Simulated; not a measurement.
# TiCo2: convergence and cost, part 3 of 3

The task, for TiCo2: test the k-point mesh shifted by half a step.

DFT r2SCAN, scalar-relativistic, plane waves, PAW. Earlier steps stand in the parts before.

## (5) K-point mesh shifted by half a step set to 8×8×8

input.yaml reads:

```yaml
crystal:
  lattice:
    - [0.0, 3.352, 3.352]
    - [3.352, 0.0, 3.352]
    - [3.352, 3.352, 0.0]
  atoms:
    - { symbol: Ti, position: [0.5, 0.5, 0.5], spin: -0.73 }
    - { symbol: Ti, position: [0.75, 0.75, 0.75], spin: -0.73 }
    - { symbol: Co, position: [0.125, 0.125, 0.125], spin: 1.71 }
    - { symbol: Co, position: [0.625, 0.125, 0.125], spin: 1.71 }
    - { symbol: Co, position: [0.125, 0.125, 0.625], spin: 1.71 }
    - { symbol: Co, position: [0.125, 0.625, 0.125], spin: 1.71 }
basis:
  ecutwfc: 500
kpoints:
  mp_grid: { grid: [8, 8, 8], shift: [0.5, 0.5, 0.5] }
hamiltonian:
  xc: r2scan
scf:
  occupations: { method: gaussian, width: 0.1 }
output:
  forces: true
  stress: true
  eigenvalues: true
  populations: true
magnetization:
  spin_polarized: true
```

On the command line:

```
$ dft run input.yaml --threads 1 --pin off --max-ram 2560MiB --backend cpu --events-out ev --progress --plain --runs-dir out
```

Standard output:

```text
Warning: crystal.symmetry: narrowed to the stabiliser of the k-point mesh — unitary ops 48 → 12; excluded 36 operations that carry a point of the 8×8×8 mesh (shift [0.5, 0.5, 0.5]) off the mesh (the run samples exactly the mesh kpoints.mp_grid names, as under crystal.symmetry.detect: false, and its converged state has the mesh's symmetry, not the crystal's; ε∞, the Born charges and the force constants of a linear response (`dielectric:` by the response, `phonons.method: dfpt`) are averaged over those of the crystal's operations that the state keeps within a tolerance, where `mesh_tensors`, `unaveraged_element` or `gamma_mean_max_change_ev_ang2` stands beside them; a row that `dielectric.field_direction` solves alone is averaged likewise, with nothing beside; a Γ-centred mesh of equal divisions is mapped onto itself by every operation and keeps the whole group, as does a half-shifted one under kpoints.further_shifts: images)
Warning: RAYON_NUM_THREADS=1 ignored (pool sized by the plan → 1); use --threads N
Engine: dft, x86_64-unknown-linux-gnu
Pseudopotentials: kind: paw
Pseudopotential: Ti, paw, valence charge 12, recommended cutoff 500 eV (meta_gga), Ti.paw
Pseudopotential: Co, paw, valence charge 17, recommended cutoff 500 eV (meta_gga), Co.paw
Functional definition: r2SCAN
  parameter k0 = 0.174
  parameter k1 = 0.065
  parameter a1 = 4.9479
  exchange = r2scan_x(k0 = k0, k1 = k1, a1 = a1)
  correlation = r2scan_c
Crystal: 6 atoms, lattice volume = 75.326 Å³
Basis set: ecut = 500 eV, 1917 PW (Γ), exchange–correlation on 144×144×144 points (64 copies of the dense FFT grid, shifted against one another)
Bands: 61, of which v1, the nominal top of the filled ones, is band 46 counted from 1 (45 counted from 0)
Symmetry: 12 space group operations
k-points: 60 of 512
Non-local potential: Ti, projectors of the file, l = 0: 3, l = 1: 2, l = 2: 3, l = 3: 1
Non-local potential: Co, projectors of the file, l = 0: 3, l = 1: 2, l = 2: 3, l = 3: 1
PAW form: soft (Blöchl's): semilocal exchange-correlation on the pseudo side does not see the compensation charge
PAW frozen core: Ti, regenerated for the run's functional (the file was generated under x = pbe(κ = 0.804, μ = 0.2195149727645171), c = pbe(β = 0.06672455060314922))
PAW frozen core: Co, regenerated for the run's functional (the file was generated under x = pbe(κ = 0.804, μ = 0.2195149727645171), c = pbe(β = 0.06672455060314922))
PAW one-centre angular grid: Ti, 590 points (default); XC on 160 Gauss nodes
PAW one-centre angular grid: Co, 590 points (default); XC on 160 Gauss nodes
Initial density: superposition of atomic densities (chi_scale 0.1, normalization cell)
Starting moments: Σ|m| = 8.3 μB on 6 of 6 sites
Initial wavefunctions: pseudopotential atomic-orbital guess
Functional: x = r2scan, c = r2scan; τ floored in thin density (d = 2e-4 eV/Å³)
SCF iter   1: F=—  HF=-25535.980243 eV  |F-HF|=—  |Δ(HF+E_count)|=         —  Δρ=6.98e-2 (↑3.81e-2 ↓6.98e-2)  dr2=6.63e0  dr2_τ=4.41e-2  dr2_m=2.44e-1  M=4.839 μB ∫|m|=7.895 μB  β_m=1.00  ethr=3.10e-3  ⟨swp⟩=4.7  Hψ=21478  notcnv=0  defer=54
Mixer restart at iter 1: flushing history
preconditioner: auto → Kerker (q_TF=auto, 2.821 Å⁻¹)  [metal: Δε(μ)=0.003 eV  Ē_g=6.111 eV  σ=0.100 eV  W_gap=0.01  n_scr=26 (ndim 8)  ℏωp=28.4 eV  f_vac=0.000  D(μ)=4.84/eV (n_scr^D=58)]
spin=Collinear: Kerker preconditioning applied to the charge; magnetization (m = ρ↑ − ρ↓) channel mixes plain (no charge-response kernel on spin).
SCF iter   2: F=—  HF=-25534.078860 eV  |F-HF|=—  |Δ(HF+E_count)|=    1.90e0  Δρ=2.60e-2 (↑2.43e-2 ↓2.60e-2)  dr2=3.15e0  dr2_τ=2.98e-2  dr2_m=2.50e-2  M=4.610 μB ∫|m|=8.133 μB  β_m=1.00  ethr=3.10e-3  ⟨swp⟩=2.5  Hψ=12727  notcnv=0  defer=738  κ⁻¹=1.0e0(r=1)
SCF iter   3: F=—  HF=-25534.877871 eV  |F-HF|=—  |Δ(HF+E_count)|=   7.99e-1  Δρ=1.91e-2 (↑1.90e-2 ↓1.91e-2)  dr2=2.26e0  dr2_τ=2.61e-3  dr2_m=1.68e-3  M=4.439 μB ∫|m|=8.203 μB  β_m=1.00  ethr=3.10e-3  ⟨swp⟩=2.0  Hψ=8595  notcnv=0  defer=758  κ⁻¹=4.4e-2(r=2)
SCF iter   4: F=—  HF=-25536.193759 eV  |F-HF|=—  |Δ(HF+E_count)|=    1.32e0  Δρ=9.51e-3 (↑9.01e-3 ↓9.51e-3)  dr2=5.64e-1  dr2_τ=2.58e-3  dr2_m=5.02e-4  M=4.172 μB ∫|m|=8.181 μB  β_m=1.00  ethr=2.45e-3  ⟨swp⟩=3.2  Hψ=12302  notcnv=0  defer=751  κ⁻¹=1.5e-2(r=3)
SCF iter   5: F=—  HF=-25536.244780 eV  |F-HF|=—  |Δ(HF+E_count)|=   5.10e-2  Δρ=7.14e-3 (↑6.70e-3 ↓7.14e-3)  dr2=1.52e-1  dr2_τ=2.70e-3  dr2_m=6.00e-4  M=4.116 μB ∫|m|=8.124 μB  β_m=1.00  ethr=6.13e-4  ⟨swp⟩=2.3  Hψ=9606  notcnv=0  defer=694  κ⁻¹=5.2e-3(r=4)
SCF iter   6: F=—  HF=-25536.329844 eV  |F-HF|=—  |Δ(HF+E_count)|=         —  Δρ=5.41e-3 (↑2.56e-3 ↓5.41e-3)  dr2=2.17e-2  dr2_τ=2.96e-4  dr2_m=2.46e-3  M=4.128 μB ∫|m|=8.222 μB  β_m=1.00  ethr=1.65e-4  ⟨swp⟩=2.1  Hψ=12902  notcnv=0  defer=688
Mixer restart at iter 6: flushing history
SCF iter   7: F=—  HF=-25536.337173 eV  |F-HF|=—  |Δ(HF+E_count)|=   7.33e-3  Δρ=5.00e-3 (↑2.34e-3 ↓5.00e-3)  dr2=2.50e-2  dr2_τ=4.22e-4  dr2_m=1.59e-3  M=4.112 μB ∫|m|=8.320 μB  β_m=1.00  ethr=2.36e-5  ⟨swp⟩=1.0  Hψ=7373  notcnv=0  defer=682  κ⁻¹=1.0e0(r=1)
SCF iter   8: F=—  HF=-25536.335351 eV  |F-HF|=—  |Δ(HF+E_count)|=   1.82e-3  Δρ=5.35e-3 (↑2.43e-3 ↓5.35e-3)  dr2=2.69e-2  dr2_τ=4.61e-4  dr2_m=1.96e-3  M=4.115 μB ∫|m|=8.301 μB  β_m=1.00  ethr=2.36e-5  ⟨swp⟩=1.0  Hψ=7320  notcnv=0  defer=682  κ⁻¹=4.5e-2(r=2)
SCF iter   9: F=—  HF=-25536.345110 eV  |F-HF|=—  |Δ(HF+E_count)|=   9.76e-3  Δρ=1.25e-3 (↑9.04e-4 ↓1.25e-3)  dr2=2.13e-3  dr2_τ=4.95e-5  dr2_m=7.88e-5  M=4.099 μB ∫|m|=8.413 μB  β_m=1.00  ethr=2.36e-5  ⟨swp⟩=2.0  Hψ=10808  notcnv=0  defer=682  κ⁻¹=1.4e-4(r=3)
SCF iter  10: F=—  HF=-25536.345346 eV  |F-HF|=—  |Δ(HF+E_count)|=   2.35e-4  Δρ=7.48e-4 (↑5.78e-4 ↓7.48e-4)  dr2=3.22e-4  dr2_τ=1.12e-5  dr2_m=3.03e-5  M=4.098 μB ∫|m|=8.409 μB  β_m=1.00  ethr=2.32e-6  ⟨swp⟩=2.0  Hψ=10201  notcnv=0  defer=660  κ⁻¹=1.3e-4(r=4)
SCF iter  11: F=—  HF=-25536.345741 eV  |F-HF|=—  |Δ(HF+E_count)|=   3.95e-4  Δρ=7.23e-4 (↑3.53e-4 ↓7.23e-4)  dr2=2.18e-4  dr2_τ=5.35e-6  dr2_m=6.44e-5  M=4.097 μB ∫|m|=8.396 μB  β_m=1.00  ethr=3.50e-7  ⟨swp⟩=2.0  Hψ=11044  notcnv=0  defer=660  κ⁻¹=1.0e-4(r=5)
SCF iter  12: F=—  HF=-25536.346417 eV  |F-HF|=—  |Δ(HF+E_count)|=   6.76e-4  Δρ=5.84e-4 (↑2.15e-4 ↓5.84e-4)  dr2=3.22e-4  dr2_τ=2.42e-6  dr2_m=3.01e-5  M=4.095 μB ∫|m|=8.372 μB  β_m=1.00  ethr=2.37e-7  ⟨swp⟩=2.0  Hψ=11680  notcnv=0  defer=662  κ⁻¹=5.3e-5(r=6)
SCF iter  13: F=—  HF=-25536.346455 eV  |F-HF|=—  |Δ(HF+E_count)|=   3.87e-5  Δρ=4.73e-4 (↑1.84e-4 ↓4.73e-4)  dr2=1.77e-4  dr2_τ=1.48e-6  dr2_m=2.28e-5  M=4.094 μB ∫|m|=8.371 μB  β_m=1.00  ethr=2.37e-7  ⟨swp⟩=1.1  Hψ=7423  notcnv=0  defer=653  κ⁻¹=3.1e-5(r=7)
SCF iter  14: F=—  HF=-25536.346680 eV  |F-HF|=—  |Δ(HF+E_count)|=   2.24e-4  Δρ=1.31e-4 (↑1.31e-4 ↓9.61e-5)  dr2=6.21e-6  dr2_τ=1.19e-6  dr2_m=3.42e-6  M=4.090 μB ∫|m|=8.352 μB  β_m=1.00  ethr=1.92e-7  ⟨swp⟩=2.0  Hψ=11429  notcnv=0  defer=653  κ⁻¹=8.0e-6(r=8)
SCF iter  15: F=—  HF=-25536.346699 eV  |F-HF|=—  |Δ(HF+E_count)|=   1.95e-5  Δρ=7.42e-5 (↑7.14e-5 ↓7.42e-5)  dr2=8.04e-6  dr2_τ=1.61e-7  dr2_m=5.12e-7  M=4.091 μB ∫|m|=8.344 μB  β_m=1.00  ethr=6.75e-9  ⟨swp⟩=2.2  Hψ=12255  notcnv=0  defer=653  κ⁻¹=6.6e-6(r=8)
SCF iter  16: F=—  HF=-25536.346708 eV  |F-HF|=—  |Δ(HF+E_count)|=   8.48e-6  Δρ=5.29e-5 (↑3.70e-5 ↓5.29e-5)  dr2=4.23e-6  dr2_τ=3.61e-8  dr2_m=5.56e-8  M=4.093 μB ∫|m|=8.342 μB  β_m=1.00  ethr=6.75e-9  ⟨swp⟩=2.0  Hψ=9942  notcnv=0  defer=653  κ⁻¹=4.4e-6(r=8)
SCF iter  17: F=—  HF=-25536.346710 eV  |F-HF|=—  |Δ(HF+E_count)|=   2.20e-6  Δρ=3.92e-5 (↑2.62e-5 ↓3.92e-5)  dr2=2.44e-6  dr2_τ=1.73e-8  dr2_m=3.86e-8  M=4.093 μB ∫|m|=8.341 μB  β_m=1.00  ethr=4.59e-9  ⟨swp⟩=1.3  Hψ=7390  notcnv=0  defer=653  κ⁻¹=1.2e-5(r=8)
SCF iter  18: F=—  HF=-25536.346711 eV  |F-HF|=—  |Δ(HF+E_count)|=   1.52e-6  Δρ=1.26e-5 (↑8.68e-6 ↓1.26e-5)  dr2=9.49e-8  dr2_τ=1.66e-9  dr2_m=1.96e-8  M=4.093 μB ∫|m|=8.341 μB  β_m=1.00  ethr=2.65e-9  ⟨swp⟩=2.0  Hψ=9920  notcnv=0  defer=653  κ⁻¹=1.6e-5(r=8)
SCF iter  19: F=—  HF=-25536.346712 eV  |F-HF|=—  |Δ(HF+E_count)|=   2.44e-7  Δρ=8.99e-6 (↑7.88e-6 ↓8.99e-6)  dr2=1.28e-7  dr2_τ=1.11e-9  dr2_m=1.21e-9  M=4.093 μB ∫|m|=8.341 μB  β_m=1.00  ethr=1.03e-10  ⟨swp⟩=2.1  Hψ=12956  notcnv=0  defer=653  κ⁻¹=2.6e-5(r=8)
SCF iter  20: F=—  HF=-25536.346712 eV  |F-HF|=—  |Δ(HF+E_count)|=   1.71e-7  Δρ=2.11e-6 (↑1.14e-6 ↓2.11e-6)  dr2=2.84e-9  dr2_τ=5.51e-11  dr2_m=9.61e-10  M=4.093 μB ∫|m|=8.340 μB  β_m=1.00  ethr=1.03e-10  ⟨swp⟩=2.0  Hψ=11438  notcnv=0  defer=653  κ⁻¹=1.5e-6(r=8)
SCF iter  21: F=—  HF=-25536.346712 eV  |F-HF|=—  |Δ(HF+E_count)|=   2.47e-8  Δρ=7.46e-7 (↑7.06e-7 ↓7.46e-7)  dr2=5.72e-10  dr2_τ=3.01e-11  dr2_m=1.03e-10  M=4.093 μB ∫|m|=8.340 μB  β_m=1.00  ethr=3.09e-12  ⟨swp⟩=2.4  Hψ=12815  notcnv=0  defer=653  κ⁻¹=6.0e-7(r=8)
SCF iter  22: F=-25536.346712 eV  HF=-25536.346712 eV  |F-HF|=3.60e-8  |Δ(HF+E_count)|=   1.05e-8  Δρ=5.20e-6 (↑1.24e-6 ↓5.20e-6)  dr2=3.71e-8  dr2_τ=1.67e-10  dr2_m=2.86e-9  M=4.093 μB ∫|m|=8.340 μB  ethr=1.00e-12  ⟨swp⟩=7.5  Hψ=27370  notcnv=0
SCF 1 converged in 22 iterations: F = -25536.346712 eV  dr2 = 3.71e-8
this state was not tested for a lower state beside it, because the mixer in use, unlike msr1, does not test its closes by its own steps (another_mixer; see scf.mixing.algorithm and scf.lower_state_search)
SCF converged after 22 iterations
Magnetization: 4.0930 μB (48.0465 up, 43.9535 down)
Absolute magnetization: 8.3417 μB (∫|ρ↑−ρ↓|, with the PAW one-centre terms)
Spin contamination: 1.2247 ħ² per cell (⟨S²⟩ above its minimum at these occupations)
Per-site moments (μB) at R_I (Å): [(-0.6716034092768474, 1.1464742744061027), (-0.6716034092768467, 1.1464742744061027), (1.5490161870954133, 0.9777165463466391), (1.5479521680677564, 0.9777165463466391), (1.5479521680677562, 0.9777165463466391), (1.5479521680677562, 0.9777165463466391)]
Free energy (F): -25536.346712 eV
Harris-Foulkes:  -25536.346712 eV  (|F-HF|=3.60e-8)
Internal energy: -25536.324179 eV  (E = F + TS)
E sigma→0 (E₀):  -25536.335445 eV
Entropy (-TS):   -0.022533 eV (-3.756 meV/atom)
Fermi energy:    17.251944 eV
--- Per-component energies (eV) ---
  E_band       = -1451.939199
  E_kinetic    = 2367.469794
  E_local      = -14358.655989  (includes V_loc(G=0)·N_el)
  E_nonlocal   = 1827.363842
  E_hartree    = 6103.170020
  E_xc         = -820.309584
  E_vxc        = -1191.433132  (∫ρ·V_xc dr)
  E_paw        = -8202.786778  (= ΣΔE_a)
  E_vpaw       = -2380.753173  (= ΣTr[D̂ρ^β])
  E_aug_tail   = 0.000334  (compensation charges beyond the density's cutoff)
  E_vtau       = 77.749412  (kinetic-family band-sum trace: ∫τ·v_τ [+ j·A + Jᵃ·Aᵃ] dr)
  E_ewald      = -12450.888079
  E_core_change = -1.687739  (= ΣΔE_core)
  E_smearing   = -0.022533  (= −TS)
  E_closure    = 0.000000  (closes the sum)
  Σ components = -25536.346712   (vs F -25536.346712, Δ=0.00e0)
--- Forces (eV/Å), atoms counted from 1 ---
  atom   1  Ti     0.00300521     0.00300521     0.00300521
  atom   2  Ti    -0.00300521    -0.00300521    -0.00300521
  atom   3  Co    -0.00000000     0.00000000     0.00000000
  atom   4  Co     0.00000000     0.00000000     0.00000000
  atom   5  Co     0.00000000    -0.00000000     0.00000000
  atom   6  Co     0.00000000     0.00000000     0.00000000
  max |Σ_I F_I| component: 1.30e-18 eV/Å
--- Stress (GPa, compression-positive) ---
       -1.351444       0.019570       0.019570
        0.019570      -1.351444       0.019570
        0.019570       0.019570      -1.351444
  P = ⅓ Tr σ = -1.3514 GPa (-13.514 kbar)
--- Band table (eV; the first three rows and the last of 120) ---
  k-point 0 ↑: bands = ["-83.0175", "-82.9548", "-82.9542", "-82.9542", "-45.0257", "-44.8881", "-44.8871", "-44.8871", "-44.8456", "-44.8456", "-44.6977", "-44.6977", "-44.6958", "-44.5922", "-44.5884", "-44.5884", "-42.0132", "-41.9330", "-17.2459", "-17.2459", "-17.2455", "-17.0648", "-17.0630", "-17.0630", "8.5777", "11.4670", "12.0600", "12.0707", "12.0707", "12.8555", "12.8784", "12.8784", "13.1524", "13.1524", "14.7561", "14.7561", "14.7952", "14.7952", "14.8071", "15.1134", "15.1329", "15.1329", "15.9332", "15.9332", "16.3271", "16.3271", "16.4517", "16.4898", "16.7342", "16.7342", "17.7293", "18.1289", "18.1289", "18.6453", "19.9081", "19.9081", "22.7045", "22.9500", "22.9500", "25.0607", "25.0607"]
  k-point 1 ↑: bands = ["-83.0152", "-82.9571", "-82.9543", "-82.9542", "-45.0120", "-44.8847", "-44.8818", "-44.8799", "-44.8437", "-44.8403", "-44.7063", "-44.7016", "-44.6972", "-44.6096", "-44.5930", "-44.5903", "-42.0098", "-41.9360", "-17.2530", "-17.2486", "-17.2425", "-17.0682", "-17.0601", "-17.0567", "8.8147", "11.5642", "12.0787", "12.1400", "12.1411", "12.7884", "12.9285", "12.9507", "13.1873", "13.2187", "14.5374", "14.6054", "14.7439", "14.7692", "14.8096", "14.8644", "15.0201", "15.0575", "15.5916", "15.8855", "16.1922", "16.2486", "16.5114", "16.6091", "16.9182", "17.0776", "17.2579", "18.0533", "18.0796", "19.2562", "19.8420", "19.9032", "21.9036", "22.2948", "23.1305", "24.4150", "25.3981"]
  k-point 2 ↑: bands = ["-83.0099", "-82.9623", "-82.9543", "-82.9542", "-44.9851", "-44.8746", "-44.8722", "-44.8671", "-44.8333", "-44.8250", "-44.7260", "-44.7174", "-44.6974", "-44.6517", "-44.5982", "-44.5946", "-42.0025", "-41.9427", "-17.2620", "-17.2555", "-17.2403", "-17.0720", "-17.0530", "-17.0482", "9.3750", "11.7251", "12.1576", "12.2949", "12.2953", "12.6582", "13.0485", "13.0487", "13.3149", "13.3989", "14.1539", "14.2590", "14.4031", "14.5972", "14.6612", "14.7921", "14.8427", "14.9118", "15.0355", "15.4995", "15.5150", "16.3364", "16.8859", "16.9730", "17.0015", "17.4152", "17.5059", "17.9300", "17.9818", "19.7062", "19.7854", "19.8987", "20.8235", "21.7581", "22.4831", "24.1528", "24.9903"]
  k-point 59 ↓: bands = ["-80.5418", "-80.5089", "-80.4907", "-80.4906", "-42.7663", "-42.7139", "-42.5788", "-42.4400", "-42.4334", "-42.3768", "-42.3642", "-42.3541", "-42.3306", "-42.3128", "-42.3059", "-42.2464", "-42.1914", "-42.1834", "-18.0552", "-18.0446", "-18.0019", "-17.8527", "-17.8087", "-17.7995", "10.4186", "11.3204", "13.1476", "13.2646", "13.3861", "13.9913", "14.5513", "14.7351", "14.8543", "14.9116", "14.9731", "15.0655", "15.1706", "15.2724", "15.4598", "15.4990", "16.7160", "16.7251", "16.8127", "17.2954", "17.3279", "17.4863", "17.6642", "17.8455", "17.9130", "18.0254", "18.3873", "18.5951", "18.7324", "18.7545", "19.5077", "19.6468", "20.5390", "20.8639", "21.0845", "24.7060", "24.9063"]
--- Löwdin populations: 6 sites ---
  site symbol       q [e]    m [muB]
     0     Ti     11.8262    -0.8365
     1     Ti     11.8262    -0.8365
     2     Co     16.7691     1.5313
     3     Co     16.7689     1.5304
     4     Co     16.7689     1.5304
     5     Co     16.7689     1.5304
  spilling = 0.013826 (of n_electrons = 92.000000)
```

Run time: 76 s. Hardware: 1 thread of Oxide Virtual Turin-like (Zen 5), shared host; peak memory 0.98 GiB.

This run gives -4256.0559 eV/atom at zero smearing, pressure -1.35 GPa, largest force 0.005 eV/Å and no gap on the mesh. Site moments in spheres: Ti -0.67 (×2), Co +1.55 (×4) μB; cell moment 4.09 μB. The log warns that the state wasn't tested for a lower one; that the mesh lowers the symmetry.

## (6) The sweep of the k-point mesh shifted by half a step side by side

Energies are per atom, extrapolated to zero smearing, and count from the base run (10×10×10 mesh through Γ, Gaussian smearing of 0.1 eV). Pressure is positive in compression.

| shifted mesh | ΔE (meV/atom) | pressure (GPa) | largest change of a force component (eV/Å) | cell moment (μB) | irreducible points | SCF cycles | CPU time |
| --- | --- | --- | --- | --- | --- | --- | --- |
| 4×4×4 | 0.81 | -1.22 | 0.017 | 4.18 | 10 | 24 | 21 s |
| 6×6×6 | 0.50 | -1.32 | 0.002 | 4.13 | 28 | 21 | 57 s |
| 8×8×8 | 0.42 | -1.35 | 0.003 | 4.09 | 60 | 22 | 76 s |

CPU times come from a shared host, so they are rough.

## (7) Outcome

What follows sums up all 3 parts.

| quantity | value |
| --- | --- |
| largest energy shift, k-point mesh shifted by half a step | 0.81 meV/atom at 4×4×4 |

The densest shifted mesh lands 0.42 meV/atom from the base run. The shift lowers the symmetry that the mesh keeps. Other magnetic orders or occupations could lie lower; they were not searched in full.
